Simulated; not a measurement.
**CH4BrClSi: single points with varied inputs**

Aim: run CH4BrClSi under a spread of inputs, and see what each costs and gives.

Computed with an electronic-structure code, Gaussian basis. Level: the settings change from run to run.

**1. The geometry**

An earlier PBE0-D4 in a triple-zeta def2 set relaxation fixed the geometry.

8 atoms, charge 0, spin multiplicity 1.

Atoms are counted from 1 here; the program's logs count them from 0.

Bond lengths: C1–Si2 1.848 Å, C1–H5 1.092 Å, C1–H6 1.092 Å, C1–H7 1.093 Å, Si2–Cl3 2.049 Å, Si2–Br4 2.216 Å, Si2–H8 1.478 Å. Angles: Si2–C1–H5 110.1°, Si2–C1–H6 110.4°, Si2–C1–H7 110.0°, H5–C1–H6 108.7°, H5–C1–H7 108.9°, H6–C1–H7 108.7°, C1–Si2–Cl3 109.8°, C1–Si2–Br4 109.8°, C1–Si2–H8 113.5°, Cl3–Si2–Br4 109.0°, Cl3–Si2–H8 107.4°, Br4–Si2–H8 107.2°.

**2. PBEsol/pcseg-2**

Set apart from the defaults: a grid of angular degree 11, a point charge of -1.00 e beside it, D4 dispersion, the search for lower states set to light.

Contents of in.yaml:

```yaml
crystal:
  periodic: [false, false, false]
  atoms:
    - {symbol: C, position_ang: [-0.267997, 0.986400, 0.127643]}
    - {symbol: Si, position_ang: [0.310109, -0.733185, -0.226724]}
    - {symbol: Cl, position_ang: [1.639129, -1.329819, 1.214605]}
    - {symbol: Br, position_ang: [-1.419281, -2.119499, -0.233769]}
    - {symbol: H, position_ang: [-0.974997, 1.309721, -0.639722]}
    - {symbol: H, position_ang: [-0.762764, 1.029072, 1.099653]}
    - {symbol: H, position_ang: [0.583095, 1.671679, 0.136400]}
    - {symbol: H, position_ang: [0.984805, -0.871372, -1.533984]}
basis:
  gaussian: {orbitals: pcseg-2, final_grid: {core_spheres: 5, valence_spheres: 4, degree: 11}, point_charges: [{charge: -1.00, position_ang: [4.813, -0.813, 0.577]}]}
hamiltonian: {xc: {name: PBEsol}, dispersion: d4}
scf: {lower_state_search: light}
output: {forces: true}
```

The run is started by

```sh
$ dft run in.yaml --threads 4 --pin off --events-out ev --progress --plain --max-ram 10444MiB
```

The program printed:

```text
Functional definition: PBEsol
  name "PBEsol"
  cite "Perdew et al., Phys. Rev. Lett. 100, 136406 (2008) doi:10.1103/PhysRevLett.100.136406"
  cite "Perdew, Burke & Ernzerhof, Phys. Rev. Lett. 77, 3865 (1996) doi:10.1103/PhysRevLett.77.3865"
  parent pbesol
  exchange = pbesol_x
  correlation = pbesol_c
1265 factors; their error is unknown
mean field evaluation 1: about -91440.6240 eV, gradient 6.5e1 eV
mean field evaluation 2: about -91424.4916 eV, gradient 9.1e1 eV
mean field evaluation 4: about -91450.1489 eV, gradient 8.8e0 eV
mean field evaluation 8: about -91450.2468 eV, gradient 1.0e0 eV
mean field evaluation 16: about -91450.2484 eV, gradient 1.2e-3 eV
mean field -91450.24840012 eV, -3360.7346414998 hartree, gradient 2.7e-5 eV, S^2 0.000000; 0 other end points of the search recorded, 0 dependent functions left out
the calculation of the forces begins
reference -91450.24844576 eV, -3360.7346431770 hartree; 38, 38 occupied and 159, 159 virtual orbitals, 1265 factors
Total energy: -91450.32135685 eV, -3360.7373226101 hartree
Atom 0 at    -0.267997     0.986400     0.127643 Å, force     0.030037    -0.197245    -0.170446 eV/Å
Atom 1 at     0.310109    -0.733185    -0.226724 Å, force     1.019785     0.090659     0.753230 eV/Å
Atom 2 at     1.639129    -1.329819     1.214605 Å, force    -0.281985     0.133209    -0.394310 eV/Å
Atom 3 at    -1.419281    -2.119499    -0.233769 Å, force    -0.415963    -0.296210    -0.057454 eV/Å
Atom 4 at    -0.974997     1.309721    -0.639722 Å, force    -0.250020     0.140432    -0.217225 eV/Å
Atom 5 at    -0.762764     1.029072     1.099653 Å, force    -0.215831     0.059591     0.266804 eV/Å
Atom 6 at     0.583095     1.671679     0.136400 Å, force     0.308744     0.054223     0.046283 eV/Å
Atom 7 at     0.984805    -0.871372    -1.533984 Å, force    -0.077690    -0.006581    -0.231423 eV/Å
Dipole moment:     0.436002     0.407958    -0.040799 e Å
```

Run time: 1.1 s. Hardware: 4 threads of Intel Xeon Platinum 8488C, shared host.

Largest force 1.271 eV/Å, dipole 2.87 D.

**3. revPBE/def2-SVPD**

Options: charge +1, multiplicity 2, restricted open-shell orbitals, the search for lower states set to off.

in.yaml: that of step 2 with these lines changed.

```diff
@@ -12,5 +12,7 @@
 basis:
-  gaussian: {orbitals: pcseg-2, final_grid: {core_spheres: 5, valence_spheres: 4, degree: 11}, point_charges: [{charge: -1.00, position_ang: [4.813, -0.813, 0.577]}]}
-hamiltonian: {xc: {name: PBEsol}, dispersion: d4}
-scf: {lower_state_search: light}
+  gaussian: {orbitals: def2-SVPD}
+total_charge: 1
+magnetization: {spin_polarized: false, initial_magnetization: 1}
+hamiltonian: {xc: {name: revPBE}}
+scf: {lower_state_search: off}
 output: {forces: true}
```

The command is unchanged.

The program printed, shortened:

```text
Functional definition: revPBE
  name "revPBE"
  cite "Zhang & Yang, Phys. Rev. Lett. 80, 890 (1998) doi:10.1103/PhysRevLett.80.890"
  cite "Perdew, Burke & Ernzerhof, Phys. Rev. Lett. 77, 3865 (1996) doi:10.1103/PhysRevLett.77.3865"
[...]
1368 factors; their error is unknown
[...]
mean field -91516.07944513 eV, -3363.1538877820 hartree, gradient 2.2e-6 eV, S^2 0.750000; 0 other end points of the search recorded, 0 dependent functions left out
[...]
reference -91516.07952246 eV, -3363.1538906237 hartree; 38, 37 occupied and 106, 107 virtual orbitals, 1368 factors
Total energy: -91516.07952246 eV, -3363.1538906237 hartree
Atom 0 at    -0.267997     0.986400     0.127643 Å, force    -0.502495     0.930325     0.178479 eV/Å
Atom 1 at     0.310109    -0.733185    -0.226724 Å, force     0.308537    -0.351603     0.378242 eV/Å
Atom 2 at     1.639129    -1.329819     1.214605 Å, force     0.473898    -0.093987     0.297809 eV/Å
Atom 3 at    -1.419281    -2.119499    -0.233769 Å, force    -0.569470    -0.359673    -0.203679 eV/Å
Atom 4 at    -0.974997     1.309721    -0.639722 Å, force    -0.348004    -0.005060    -0.499436 eV/Å
Atom 5 at    -0.762764     1.029072     1.099653 Å, force    -0.221475    -0.110108     0.524068 eV/Å
Atom 6 at     0.583095     1.671679     0.136400 Å, force     0.630580     0.126811    -0.051367 eV/Å
Atom 7 at     0.984805    -0.871372    -1.533984 Å, force     0.228430    -0.136704    -0.624115 eV/Å
Dipole moment:     0.104767     0.629868    -0.198710 e Å
Checks for a lower state left out: stability, starts, cluster_reference, orbital_swaps, neighbouring_geometries, increment
```

Wall time 2 s (4 threads of Intel Xeon Platinum 8488C, shared host).

Largest force 1.072 eV/Å.

**4. SVWN5/def2-TZVP**

Options: atoms shaken by 0.08 Å.

Contents of in.yaml:

```yaml
crystal:
  periodic: [false, false, false]
  atoms:
    - {symbol: C, position_ang: [-0.092222, 1.140452, 0.052587]}
    - {symbol: Si, position_ang: [0.265680, -0.609104, -0.226062]}
    - {symbol: Cl, position_ang: [1.682807, -1.382553, 1.191411]}
    - {symbol: Br, position_ang: [-1.407742, -2.073045, -0.269500]}
    - {symbol: H, position_ang: [-0.907508, 1.330871, -0.691858]}
    - {symbol: H, position_ang: [-0.831688, 1.044026, 1.146402]}
    - {symbol: H, position_ang: [0.591231, 1.711083, 0.252898]}
    - {symbol: H, position_ang: [1.012442, -0.938034, -1.600986]}
basis:
  gaussian: {orbitals: def2-TZVP}
hamiltonian: {xc: {name: SVWN5}}
output: {forces: true}
```

The command is unchanged.

The program printed, shortened:

```text
Functional definition: SVWN5
  name "SVWN5"
  cite "Dirac, Proc. Camb. Phil. Soc. 26, 376 (1930) doi:10.1017/S0305004100016108"
  cite "Slater, Phys. Rev. 81, 385 (1951) doi:10.1103/PhysRev.81.385"
  cite "Vosko, Wilk & Nusair, Can. J. Phys. 58, 1200 (1980) doi:10.1139/p80-159"
[...]
1240 factors; their error is unknown
[...]
mean field -91372.62008594 eV, -3357.8818535719 hartree, gradient 3.2e-5 eV, S^2 0.000000; 0 other end points of the search recorded, 0 dependent functions left out
[...]
reference -91372.62012321 eV, -3357.8818549414 hartree; 38, 38 occupied and 139, 139 virtual orbitals, 1240 factors
Total energy: -91372.62012321 eV, -3357.8818549414 hartree
Atom 0 at    -0.092222     1.140452     0.052587 Å, force   -11.302909    -7.495661     1.037867 eV/Å
Atom 1 at     0.265680    -0.609104    -0.226062 Å, force     2.419479    -1.983613    -0.790260 eV/Å
Atom 2 at     1.682807    -1.382553     1.191411 Å, force    -0.975513     0.639970    -0.717533 eV/Å
Atom 3 at    -1.407742    -2.073045    -0.269500 Å, force     0.035451     0.572329     0.158947 eV/Å
Atom 4 at    -0.907508     1.330871    -0.691858 Å, force     0.796423     0.677634     0.204584 eV/Å
Atom 5 at    -0.831688     1.044026     1.146402 Å, force     2.052982     0.350391    -2.805056 eV/Å
Atom 6 at     0.591231     1.711083     0.252898 Å, force     7.717340     6.746222     1.726006 eV/Å
Atom 7 at     1.012442    -0.938034    -1.600986 Å, force    -0.743252     0.492728     1.185446 eV/Å
Dipole moment:    -0.197180     0.503148    -0.115137 e Å
```

It took 0.9 s on 4 threads of Intel Xeon Platinum 8488C, shared host.

Largest force 13.602 eV/Å, dipole 2.65 D.

**5. revPBE/6-31G***

Set apart from the defaults: finite nuclei, D3(BJ) with three-body dispersion, the search for lower states set to light.

Contents of in.yaml:

```yaml
crystal:
  periodic: [false, false, false]
  atoms:
    - {symbol: C, position_ang: [-0.267997, 0.986400, 0.127643]}
    - {symbol: Si, position_ang: [0.310109, -0.733185, -0.226724]}
    - {symbol: Cl, position_ang: [1.639129, -1.329819, 1.214605]}
    - {symbol: Br, position_ang: [-1.419281, -2.119499, -0.233769]}
    - {symbol: H, position_ang: [-0.974997, 1.309721, -0.639722]}
    - {symbol: H, position_ang: [-0.762764, 1.029072, 1.099653]}
    - {symbol: H, position_ang: [0.583095, 1.671679, 0.136400]}
    - {symbol: H, position_ang: [0.984805, -0.871372, -1.533984]}
basis:
  gaussian: {orbitals: "6-31G*", nuclear_model: gaussian}
hamiltonian: {xc: {name: revPBE}, dispersion: d3bjatm}
scf: {lower_state_search: light}
```

The command is unchanged.

The program printed:

```text
Functional definition: revPBE
  name "revPBE"
  cite "Zhang & Yang, Phys. Rev. Lett. 80, 890 (1998) doi:10.1103/PhysRevLett.80.890"
  cite "Perdew, Burke & Ernzerhof, Phys. Rev. Lett. 77, 3865 (1996) doi:10.1103/PhysRevLett.77.3865"
  parameter kappa = 1.245
  parameter beta = 0.06672455060314922
  exchange = pbe_x(kappa = kappa, mu = beta*pi^2/3)
  correlation = pbe_c(beta = beta)
1130 factors; their error is unknown
mean field evaluation 1: about -91526.7871 eV, gradient 4.7e1 eV
mean field evaluation 2: about -91520.5771 eV, gradient 6.3e1 eV
mean field evaluation 4: about -91532.0634 eV, gradient 3.3e0 eV
mean field evaluation 8: about -91532.0907 eV, gradient 2.5e-2 eV
mean field evaluation 16: about -91532.0279 eV, gradient 3.3e-5 eV
mean field -91532.02787753 eV, -3363.7399818624 hartree, gradient 3.3e-5 eV, S^2 0.000000; 0 other end points of the search recorded, 0 dependent functions left out
reference -91532.02791497 eV, -3363.7399832383 hartree; 38, 38 occupied and 58, 58 virtual orbitals, 1130 factors
Total energy: -91532.54917523 eV, -3363.7591391994 hartree
```

Wall time 0.65 s (4 threads of Intel Xeon Platinum 8488C, shared host).

**6. r2SCAN/aug-cc-pVTZ**

This run has density fitting with cc-pVTZ-jkfit, D4 dispersion, high accuracy.

in.yaml: that of step 5 with these lines changed.

```diff
@@ -12,4 +12,4 @@
 basis:
-  gaussian: {orbitals: "6-31G*", nuclear_model: gaussian}
-hamiltonian: {xc: {name: revPBE}, dispersion: d3bjatm}
-scf: {lower_state_search: light}
+  gaussian: {orbitals: aug-cc-pVTZ, fitting: {mean_field: cc-pVTZ-jkfit}}
+hamiltonian: {xc: {name: r2SCAN}, dispersion: d4}
+accuracy: high
```

Same command.

The program printed:

```text
Functional definition: r2SCAN
  name "r2SCAN"
  cite "Furness, Kaplan, Ning, Perdew & Sun, J. Phys. Chem. Lett. 11, 8208 (2020) doi:10.1021/acs.jpclett.0c02405"
  cite "Furness, Kaplan, Ning, Perdew & Sun, J. Phys. Chem. Lett. 11, 9248 (2020) doi:10.1021/acs.jpclett.0c03077"
  parent r2scan
  parameter k0 = 0.174
  parameter k1 = 0.065
  parameter a1 = 4.9479
  exchange = r2scan_x(k0 = k0, k1 = k1, a1 = a1)
  correlation = r2scan_c
648 factors; integrals over basis functions are off by at most 7.3e-1 eV
mean field evaluation 1: about -91543.7987 eV, gradient 6.0e1 eV
mean field evaluation 2: about -91535.4108 eV, gradient 7.5e1 eV
mean field evaluation 4: about -91551.9699 eV, gradient 5.8e0 eV
mean field evaluation 8: about -91552.0470 eV, gradient 1.3e-1 eV
mean field evaluation 16: about -91552.0471 eV, gradient 5.8e-5 eV
mean field -91552.04705070 eV, -3364.4756729069 hartree, gradient 3.3e-8 eV, S^2 0.000000; 0 other end points of the search recorded, 0 dependent functions left out
reference -91552.04705277 eV, -3364.4756729828 hartree; 38, 38 occupied and 259, 259 virtual orbitals, 648 factors
Total energy: -91552.09700018 eV, -3364.4775085163 hartree
```

Run time: 9.5 s. Hardware: 4 threads of Intel Xeon Platinum 8488C, shared host; peak memory 0.63 GiB.

**7. wB97/cc-pVDZ**

in.yaml: that of step 6 with these lines changed.

```diff
@@ -12,4 +12,3 @@
 basis:
-  gaussian: {orbitals: aug-cc-pVTZ, fitting: {mean_field: cc-pVTZ-jkfit}}
-hamiltonian: {xc: {name: r2SCAN}, dispersion: d4}
-accuracy: high
+  gaussian: {orbitals: cc-pVDZ}
+hamiltonian: {xc: {name: wB97}}
```

Launched as before.

The program printed, shortened:

```text
Functional definition: wB97
  name "wB97"
  cite "Chai & Head-Gordon, J. Chem. Phys. 128, 084106 (2008) doi:10.1063/1.2834918"
  cite "Becke, J. Chem. Phys. 107, 8554 (1997) doi:10.1063/1.475007"
[...]
  # The coefficients of nought are those of the uniform gas.
[...]
      + integral(e_c_pw_opposite_spin*poly(b97_u_opposite, 1, cos1, cos2, cos3, cos4))
1274 factors; their error is unknown
359 factors; integrals over basis functions are off by at most 1.6e-5 eV
[...]
mean field -91554.71710829 eV, -3364.5737957136 hartree, gradient 3.3e-5 eV, S^2 0.000000; 0 other end points of the search recorded, 0 dependent functions left out
reference -91554.71709992 eV, -3364.5737954058 hartree; 38, 38 occupied and 59, 59 virtual orbitals, 1274 factors
Total energy: -91554.71709992 eV, -3364.5737954058 hartree
```

It took 1.8 s on 4 threads of Intel Xeon Platinum 8488C, shared host.

**8. r2SCANh/cc-pVTZ**

This run has multiplicity 3, restricted open-shell orbitals, a grid of angular degree 11, high accuracy, the search for lower states set to full.

in.yaml: that of step 7 with these lines changed.

```diff
@@ -12,3 +12,7 @@
 basis:
-  gaussian: {orbitals: cc-pVDZ}
-hamiltonian: {xc: {name: wB97}}
+  gaussian: {orbitals: cc-pVTZ, final_grid: {core_spheres: 5, valence_spheres: 4, degree: 11}}
+magnetization: {spin_polarized: false, initial_magnetization: 2}
+hamiltonian: {xc: {name: r2SCANh}}
+accuracy: high
+scf: {lower_state_search: full}
+output: {forces: true}
```

Same command.

The program printed, shortened:

```text
Functional definition: r2SCANh
  name "r2SCANh"
  cite "Bursch, Neugebauer, Ehlert & Grimme, J. Chem. Phys. 156, 134105 (2022) doi:10.1063/5.0086040"
  cite "Furness, Kaplan, Ning, Perdew & Sun, J. Phys. Chem. Lett. 11, 8208 (2020) doi:10.1021/acs.jpclett.0c02405"
  cite "Furness, Kaplan, Ning, Perdew & Sun, J. Phys. Chem. Lett. 11, 9248 (2020) doi:10.1021/acs.jpclett.0c03077"
  parent r2scan
[...]
3319 factors; integrals over basis functions are off by at most 4.1e-9 eV
[...]
mean field -91545.09873771 eV, -3364.2203271143 hartree, gradient 9.7e-8 eV, S^2 2.000000; 20 other end points of the search recorded, 0 dependent functions left out
[...]
reference -91545.09874040 eV, -3364.2203272132 hartree; 39, 37 occupied and 158, 160 virtual orbitals, 3319 factors
Total energy: -91545.09874040 eV, -3364.2203272132 hartree
Atom 0 at    -0.267997     0.986400     0.127643 Å, force     0.049594     1.470917    -0.090544 eV/Å
Atom 1 at     0.310109    -0.733185    -0.226724 Å, force     2.985243     1.427081     0.239442 eV/Å
Atom 2 at     1.639129    -1.329819     1.214605 Å, force     1.352986     0.170500     0.794369 eV/Å
Atom 3 at    -1.419281    -2.119499    -0.233769 Å, force    -4.749837    -3.223006    -0.285887 eV/Å
Atom 4 at    -0.974997     1.309721    -0.639722 Å, force     0.065087    -0.069454     0.007513 eV/Å
Atom 5 at    -0.762764     1.029072     1.099653 Å, force    -0.073054    -0.154041    -0.037527 eV/Å
Atom 6 at     0.583095     1.671679     0.136400 Å, force    -0.123236    -0.106715     0.054687 eV/Å
Atom 7 at     0.984805    -0.871372    -1.533984 Å, force     0.493217     0.484717    -0.682052 eV/Å
Dipole moment:    -0.233906     0.385065    -0.135154 e Å
```

Wall time 96 s (4 threads of Intel Xeon Platinum 8488C, shared host); peak memory 1.4 GiB.

Largest force 5.747 eV/Å, dipole 2.26 D.

**9. r2SCAN0/def2-mTZVPP**

Options: atoms shaken by 0.15 Å, D4 dispersion, the search for lower states set to off.

Contents of in.yaml:

```yaml
crystal:
  periodic: [false, false, false]
  atoms:
    - {symbol: C, position_ang: [-0.505652, 0.966611, 0.135893]}
    - {symbol: Si, position_ang: [0.162870, -0.727065, 0.079436]}
    - {symbol: Cl, position_ang: [1.503484, -1.242869, 1.312073]}
    - {symbol: Br, position_ang: [-1.357860, -2.254997, -0.267008]}
    - {symbol: H, position_ang: [-1.129235, 1.291379, -0.422517]}
    - {symbol: H, position_ang: [-0.611289, 1.193506, 1.134296]}
    - {symbol: H, position_ang: [0.474096, 1.726589, 0.250266]}
    - {symbol: H, position_ang: [1.062669, -1.200093, -1.502785]}
basis:
  gaussian: {orbitals: def2-mTZVPP}
hamiltonian: {xc: {name: r2SCAN0}, dispersion: d4}
scf: {lower_state_search: off}
output: {forces: true}
```

Same command.

The program printed, shortened:

```text
Functional definition: r2SCAN0
  name "r2SCAN0"
  cite "Bursch, Neugebauer, Ehlert & Grimme, J. Chem. Phys. 156, 134105 (2022) doi:10.1063/5.0086040"
  cite "Furness, Kaplan, Ning, Perdew & Sun, J. Phys. Chem. Lett. 11, 8208 (2020) doi:10.1021/acs.jpclett.0c02405"
  cite "Furness, Kaplan, Ning, Perdew & Sun, J. Phys. Chem. Lett. 11, 9248 (2020) doi:10.1021/acs.jpclett.0c03077"
  parent r2scan
[...]
1174 factors; integrals over basis functions are off by at most 1.3e-3 eV
[...]
mean field -91546.64395231 eV, -3364.2771127035 hartree, gradient 4.6e-6 eV, S^2 0.000000; 0 other end points of the search recorded, 0 dependent functions left out
[...]
reference -91546.64396023 eV, -3364.2771129946 hartree; 38, 38 occupied and 91, 91 virtual orbitals, 1174 factors
Total energy: -91546.71280115 eV, -3364.2796428515 hartree
Atom 0 at    -0.505652     0.966611     0.135893 Å, force    11.971890    -1.939748     6.962043 eV/Å
Atom 1 at     0.162870    -0.727065     0.079436 Å, force    -0.130601    -0.421171    -7.050489 eV/Å
Atom 2 at     1.503484    -1.242869     1.312073 Å, force     2.390406    -0.674289     3.209639 eV/Å
Atom 3 at    -1.357860    -2.254997    -0.267008 Å, force    -0.923057    -0.420927     0.495334 eV/Å
Atom 4 at    -1.129235     1.291379    -0.422517 Å, force    -7.970298     3.965355    -7.157018 eV/Å
Atom 5 at    -0.611289     1.193506     1.134296 Å, force    -1.870623     0.065338     2.612959 eV/Å
Atom 6 at     0.474096     1.726589     0.250266 Å, force    -2.024061    -1.951283    -1.619790 eV/Å
Atom 7 at     1.062669    -1.200093    -1.502785 Å, force    -1.443655     1.376726     2.547322 eV/Å
Dipole moment:    -0.002677     0.515722     0.276168 e Å
Checks for a lower state left out: stability, starts, cluster_reference, orbital_swaps, neighbouring_geometries, increment
```

It took 2.1 s on 4 threads of Intel Xeon Platinum 8488C, shared host.

Largest force 13.984 eV/Å, dipole 2.81 D.

**10. LC-wPBE/aug-cc-pVTZ**

Set apart from the defaults: multiplicity 3, restricted open-shell orbitals, a point charge of 2.00 e beside it.

Contents of in.yaml:

```yaml
crystal:
  periodic: [false, false, false]
  atoms:
    - {symbol: C, position_ang: [-0.267997, 0.986400, 0.127643]}
    - {symbol: Si, position_ang: [0.310109, -0.733185, -0.226724]}
    - {symbol: Cl, position_ang: [1.639129, -1.329819, 1.214605]}
    - {symbol: Br, position_ang: [-1.419281, -2.119499, -0.233769]}
    - {symbol: H, position_ang: [-0.974997, 1.309721, -0.639722]}
    - {symbol: H, position_ang: [-0.762764, 1.029072, 1.099653]}
    - {symbol: H, position_ang: [0.583095, 1.671679, 0.136400]}
    - {symbol: H, position_ang: [0.984805, -0.871372, -1.533984]}
basis:
  gaussian: {orbitals: aug-cc-pVTZ, point_charges: [{charge: 2.00, position_ang: [5.456, -0.228, 0.411]}]}
magnetization: {spin_polarized: false, initial_magnetization: 2}
hamiltonian: {xc: {name: LC-wPBE}}
```

The command is unchanged.

The program printed, shortened:

```text
Functional definition: LC-wPBE
  name "LC-wPBE"
  cite "Vydrov & Scuseria, J. Chem. Phys. 125, 234109 (2006) doi:10.1063/1.2409292"
  cite "Heyd & Scuseria, J. Chem. Phys. 120, 7274 (2004) doi:10.1063/1.1668634"
  cite "Ernzerhof & Perdew, J. Chem. Phys. 109, 3313 (1998) doi:10.1063/1.476928"
  cite "Perdew, Burke & Ernzerhof, Phys. Rev. Lett. 77, 3865 (1996) doi:10.1103/PhysRevLett.77.3865"
  parent pbe
[...]
1570 factors; their error is unknown
680 factors; integrals over basis functions are off by at most 3.4e-5 eV
[...]
a density is far from that of the atoms, so the factors are made again for it
1861 factors; integrals over basis functions are off by at most 9.9e-4 eV
718 factors; integrals over basis functions are off by at most 3.4e-5 eV
mean field -91537.45360064 eV, -3363.9393735090 hartree, gradient 3.0e-6 eV, S^2 2.000000; 0 other end points of the search recorded, 0 dependent functions left out
reference -91537.45360066 eV, -3363.9393735096 hartree; 39, 37 occupied and 258, 260 virtual orbitals, 1861 factors
Total energy: -91537.45360066 eV, -3363.9393735096 hartree
```

Wall time 42 s (4 threads of Intel Xeon Platinum 8488C, shared host); peak memory 1.9 GiB.

**11. The runs in one table**

```csv
level,charge,multiplicity,geometry,functions,energy (eV),time
PBEsol/pcseg-2,0,1,"relaxed, point charge",197,-91450.321,1.1 s
revPBE/def2-SVPD,1,2,relaxed,144,-91516.080,2 s
SVWN5/def2-TZVP,0,1,shaken,177,-91372.620,0.9 s
revPBE/6-31G*,0,1,relaxed,96,-91532.549,0.65 s
r2SCAN/aug-cc-pVTZ,0,1,relaxed,297,-91552.097,9.5 s
wB97/cc-pVDZ,0,1,relaxed,97,-91554.717,1.8 s
r2SCANh/cc-pVTZ,0,3,relaxed,197,-91545.099,96 s
r2SCAN0/def2-mTZVPP,0,1,shaken,129,-91546.713,2.1 s
LC-wPBE/aug-cc-pVTZ,0,3,"relaxed, point charge",297,-91537.454,42 s
```

**12. Summary of results**

| quantity | value |
| --- | --- |
| runs | 9 |
| quickest | revPBE/6-31G*, 0.65 s |
| slowest | r2SCANh/cc-pVTZ, 96 s |
| spread of total energies, same state and geometry | 22.2 eV |

What this shows: r2SCANh/cc-pVTZ took 148 times as long as revPBE/6-31G*. The jobs differ in tasks and options as well as level. The totals spread over 22 eV; they can't be compared across methods or bases.
